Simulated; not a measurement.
# CdSe (Cadmoselite): how the settings move a relaxation

Question: which choices in the input matter for CdSe (Cadmoselite)?

The COD entry's cell or inner coordinates are ideal or old and differ from later refinements, so a difference from it is no clean test against experiment.

Program: an electronic-structure code. Level of theory: reference: DFT, PBEsol, PAW with the program's default frozen-core files, scalar-relativistic; relaxation of cell and atoms. These are calculated values, not measurements.

1 further run of the same task is left out (set aside as unsound or not needed).

### Step 1. The starting structure

The structure is hexagonal, space group P6_3mc (No. 186). The conventional cell has a = 4.300 Å, b = 4.300 Å, c = 7.020 Å, α = 90.00°, β = 90.00°, γ = 120.00°. Cd (site symmetry 3m) is surrounded by 4 Se at 2.61 to 2.70 Å. Se (site symmetry 3m) has 4 Cd at 2.61 to 2.70 Å as nearest neighbours.

As a file:

```cif
data_structure
_symmetry_space_group_name_H-M 'P 1'
_symmetry_Int_Tables_number 1
_cell_length_a 4.3000
_cell_length_b 4.3000
_cell_length_c 7.0200
_cell_angle_alpha 90.000
_cell_angle_beta 90.000
_cell_angle_gamma 120.000
_cell_volume 112.41
loop_
_atom_site_label
_atom_site_type_symbol
_atom_site_fract_x
_atom_site_fract_y
_atom_site_fract_z
_atom_site_occupancy
Cd1 Cd 0.33333 0.66667 0.00000 1
Cd2 Cd 0.66667 0.33333 0.50000 1
Se1 Se 0.33333 0.66667 0.38500 1
Se2 Se 0.66667 0.33333 0.88500 1
```

### Step 2. Baseline

Contents of input.yaml:

```yaml
crystal:
  lattice:
    - [4.30000000001, 0.0, 0.0]
    - [-2.15000000001, 3.72390923628, 0.0]
    - [0.0, 0.0, 7.02]
  atoms:
    - { symbol: Cd, position: [0.333333333333, 0.666666666667, 0.0] }
    - { symbol: Cd, position: [0.666666666667, 0.333333333333, 0.5] }
    - { symbol: Se, position: [0.333333333333, 0.666666666667, 0.385] }
    - { symbol: Se, position: [0.666666666667, 0.333333333333, 0.885] }
kpoints:
  mp_grid: { grid: [10, 10, 6] }
scf:
  occupations: { method: fermi_dirac, width: 0.05 }
hamiltonian:
  xc: pbesol
  pseudopotentials: { kind: paw }
relax:
  f_tol: 0.002
  max_steps: 80
  cell: {}
output:
  forces: true
  stress: true
```

On the command line:

```console
> dft run input.yaml --threads 2 --pin off --max-ram 5120MiB --backend cpu --events-out ev --progress --plain --runs-dir out
```

The main lines of its log:

```text
[...]
Basis set: ecut = 420 eV, 2189 PW (Γ), exchange–correlation on 60×60×96 points (8 copies of the dense FFT grid, shifted against one another)
[...]
k-points: 56 of 600 (time reversal used)
[...]
SCF iter   1: F=—  HF=-27218.805264 eV  |F-HF|=—  |Δ(HF+E_count)|=         —  Δρ=4.26e-3  dr2=2.42e-2  ethr=1.77e-3  ⟨swp⟩=6.4  Hψ=9044  notcnv=0  defer=35
preconditioner: auto → Resta (q_TF=auto, 2.533 Å⁻¹)  ε∞=4.1  [insulator: Δε(μ)=0.537 eV  Ē_g=12.015 eV  σ=0.050 eV  W_gap=0.99  n_scr=34 (ndim 8)  ℏωp=21.0 eV  f_vac=0.201  D(μ)=0.00/eV (n_scr^D=0)  ε∞_Penn≈4.1]
SCF iter   2: F=—  HF=-27218.799089 eV  |F-HF|=—  |Δ(HF+E_count)|=   6.17e-3  Δρ=1.64e-3  dr2=4.60e-3  ethr=3.36e-5  ⟨swp⟩=2.0  Hψ=4098  notcnv=0  defer=150
[...]
relax step   1: F+E_penalty+E_count = -27218.79853742 eV  Δ(F+E_penalty+E_count) = +0.000e0 eV  max|allowed force component| = 2.643e-1 eV/Å  Δτ_max = 0.0000 Å  P = +0.156 GPa  Ω = 112.410 Å³  (7 SCF iters, dr2 threshold 1.00e-7 eV, accepted)
[...]
relax step   2: F+E_penalty+E_count = -27218.81620569 eV  Δ(F+E_penalty+E_count) = -1.767e-2 eV  max|allowed force component| = 3.752e-3 eV/Å  Δτ_max = 0.0276 Å  P = +0.092 GPa  Ω = 112.340 Å³  energy of the carried Pulay correction = +1.095e-5 eV  (6 SCF iter
[...]
relax step   3: F+E_penalty+E_count = -27218.81669675 eV  Δ(F+E_penalty+E_count) = -4.911e-4 eV  max|allowed force component| = 1.440e-3 eV/Å  Δτ_max = 0.0043 Å  P = -0.055 GPa  Ω = 112.654 Å³  energy of the carried Pulay correction = -3.822e-5 eV  (4 SCF iter
[...]
relax step   4: F+E_penalty+E_count = -27218.81674531 eV  Δ(F+E_penalty+E_count) = -4.856e-5 eV  max|allowed force component| = 6.965e-4 eV/Å  Δτ_max = 0.0010 Å  P = +0.017 GPa  Ω = 112.496 Å³  energy of the carried Pulay correction = -1.354e-5 eV  (5 SCF iter
[...]
SCF iter   3: F=—  HF=-27218.816762 eV  |F-HF|=—  |Δ(HF+E_count)|=   2.03e-9  Δρ=3.99e-7  dr2=2.70e-10  ethr=2.01e-12  ⟨swp⟩=2.0  Hψ=3131  notcnv=0
SCF iter   4: F=-27218.816762 eV  HF=-27218.816762 eV  |F-HF|=3.64e-11  |Δ(HF+E_count)|=  5.09e-10  Δρ=1.65e-7  dr2=2.97e-11  ethr=1.00e-12  ⟨swp⟩=2.9  Hψ=8923  notcnv=0
[...]
relax step   5: F+E_penalty+E_count = -27218.81676163 eV  Δ(F+E_penalty+E_count) = -1.633e-5 eV  max|allowed force component| = 7.025e-4 eV/Å  Δτ_max = 0.0000 Å  P = +0.017 GPa  Ω = 112.496 Å³  stress off target by 1.94e-2 GPa  SCF on the basis re-selected at 
[...]
SCF converged after 4 iterations
Free energy (F): -27218.816762 eV
[...]
E sigma→0 (E₀):  -27218.816748 eV
[...]
Fermi energy:    7.666945 eV
[...]
  P = ⅓ Tr σ = 0.0169 GPa (0.169 kbar)
--- Relaxed structure (4 steps of the walk, 4 accepted, 1 SCFs on fresh bases) ---
[...]
```

It took 29 s on 2 threads of Intel Xeon Platinum 8488C (Sapphire Rapids), shared host; peak memory 0.55 GiB.

### Step 3. A run with other settings

input.yaml, as its differences from that of step 2:

```diff
@@ -11,7 +11,7 @@
 kpoints:
-  mp_grid: { grid: [10, 10, 6] }
+  mp_grid: { grid: [6, 6, 4] }
 scf:
-  occupations: { method: fermi_dirac, width: 0.05 }
+  occupations: { method: fixed }
 hamiltonian:
-  xc: pbesol
+  xc: lda
   pseudopotentials: { kind: paw }
```

On the command line:

```console
> dft run input.yaml --threads 2 --pin off --max-ram 5120MiB --backend cpu --events-out ev --progress --plain --runs-dir out
```

The program printed, cut to the lines that bear on the results:

```text
[...]
Pseudopotentials: kind: paw
Pseudopotential: Cd, paw, valence charge 20, recommended cutoff 420 eV (normal), Cd.paw
Pseudopotential: Se, paw, valence charge 16, recommended cutoff 420 eV (normal), Se.paw
Functional definition: SPW92
[...]
Crystal: 4 atoms, lattice volume = 112.410 Å³
Basis set: ecut = 420 eV, 2189 PW (Γ)
Bands: 44, of which v1, the nominal top of the filled ones, is band 36 counted from 1 (35 counted from 0)
Symmetry: 12 space group operations
Space group: P63mc (ITA 186), of the structure as read, at distance tolerance 4.8e-5 Å
k-points: 21 of 144 (time reversal used)
[...]
SCF iter   1: F=—  HF=-27004.435225 eV  |F-HF|=—  |Δ(HF+E_count)|=         —  Δρ=7.11e-3  dr2=4.33e-2  ethr=1.77e-3  ⟨swp⟩=4.9  Hψ=2818  notcnv=0  defer=124
[...]
relax step   1: F+E_penalty+E_count = -27004.42176094 eV  Δ(F+E_penalty+E_count) = +0.000e0 eV  max|allowed force component| = 2.543e-1 eV/Å  Δτ_max = 0.0000 Å  P = -1.797 GPa  Ω = 112.410 Å³  (7 SCF iters, dr2 threshold 1.00e-7 eV, accepted)
[...]
relax step   4: F+E_penalty+E_count = -27004.46403508 eV  Δ(F+E_penalty+E_count) = -2.253e-4 eV  max|allowed force component| = 7.053e-4 eV/Å  Δτ_max = 0.0034 Å  P = -0.005 GPa  Ω = 108.472 Å³  energy of the carried Pulay correction = +5.961e-4 eV  (4 SCF iters, dr2 threshold 8.39e-8 eV, accepted)
[...]
relax step   5: F+E_penalty+E_count = -27004.46339989 eV  Δ(F+E_penalty+E_count) = +6.352e-4 eV  max|allowed force component| = 7.020e-4 eV/Å  Δτ_max = 0.0000 Å  P = -0.004 GPa  Ω = 108.472 Å³  stress off target by 8.18e-3 GPa  SCF on the basis re-selected at this cell (its energy is not [...]
SCF converged after 6 iterations
Free energy (F): -27004.463400 eV
[...]
E sigma→0 (E₀):  -27004.463400 eV
Fermi energy:    7.703482 eV
[...]
--- Forces (eV/Å), atoms counted from 1 ---
  atom   1  Cd    -0.00000000    -0.00000000    -0.00070050
  atom   2  Cd     0.00000000     0.00000000    -0.00070050
  atom   3  Se    -0.00000000    -0.00000000     0.00070360
  atom   4  Se     0.00000000    -0.00000000     0.00070360
[...]
--- Stress (GPa, compression-positive) ---
       -0.008180       0.000000       0.000000
        0.000000      -0.008180       0.000000
        0.000000       0.000000       0.004585
  P = ⅓ Tr σ = -0.0039 GPa (-0.039 kbar)
--- Relaxed structure (4 steps of the walk, 4 accepted, 1 SCFs on fresh bases) ---
  F+E_penalty+E_count = -27004.46339989 eV   max|allowed force component| = 7.020e-4 eV/Å   (the final SCF, on the basis selected at the relaxed cell)
  cell:  # Å, volume = 108.4720 Å³
    - [4.248901466276198, 2.8523497979519945e-12, 1.87502249761375e-18]
    - [-2.1244507331405695, 3.6796566079707116, -9.375112488079675e-19]
    - [3.061083240283951e-18, -5.0542032275024885e-33, 6.9379906070800805]
  atoms:
    - { symbol: Cd, position: [0.33333333333333337, 0.6666666666666667, 0.004768156001181323] }
    - { symbol: Cd, position: [0.6666666666666667, 0.33333333333333337, 0.5047681560011814] }
    - { symbol: Se, position: [0.33333333333333337, 0.6666666666666667, 0.3802318439988187] }
    - { symbol: Se, position: [0.6666666666666667, 0.33333333333333337, 0.8802318439988187] }
```

Run time: 10 s. Hardware: 2 threads of Intel Xeon Platinum 8488C (Sapphire Rapids), shared host; peak memory 0.44 GiB.

### Step 4. A look at that input

This run ends as converged. That alone doesn't make the input a sound one.

Fixed occupations are right only where a gap separates filled from empty bands at every k-point. This system has one (0.46 eV on the mesh), so they are sound here.

The occupations need no remedy; a run with other occupations serves as a check.

Total energies don't compare across a change of functional; the gap on the mesh goes from 0.54 to 0.46 eV and the final volume goes from 112.50 to 108.47 Å³. The k-point mesh and smearing changed too. Cost: 28 SCF cycles against 26, 10 s against 29 s.

### Step 5. All runs together

| run | ending | energy change | pressure (GPa) | gap (eV) | force (eV/Å) | cycles | time |
| --- | --- | --- | --- | --- | --- | --- | --- |
| reference | converged | - | 0.0 | 0.54 | 0.00 | 26 | 29 s |
| 1: mp_grid.grid [6, 6, 4], occupations.method fixed, xc lda | converged | not comparable | 0.0 | 0.46 | 0.00 | 28 | 10 s |

**Reading.** A change of functional puts the total energy on another scale; the gap on the mesh goes from 0.54 to 0.46 eV and the final volume goes from 112.50 to 108.47 Å³. The k-point mesh and smearing changed too. Cost: 28 SCF cycles against 26, 10 s against 29 s.
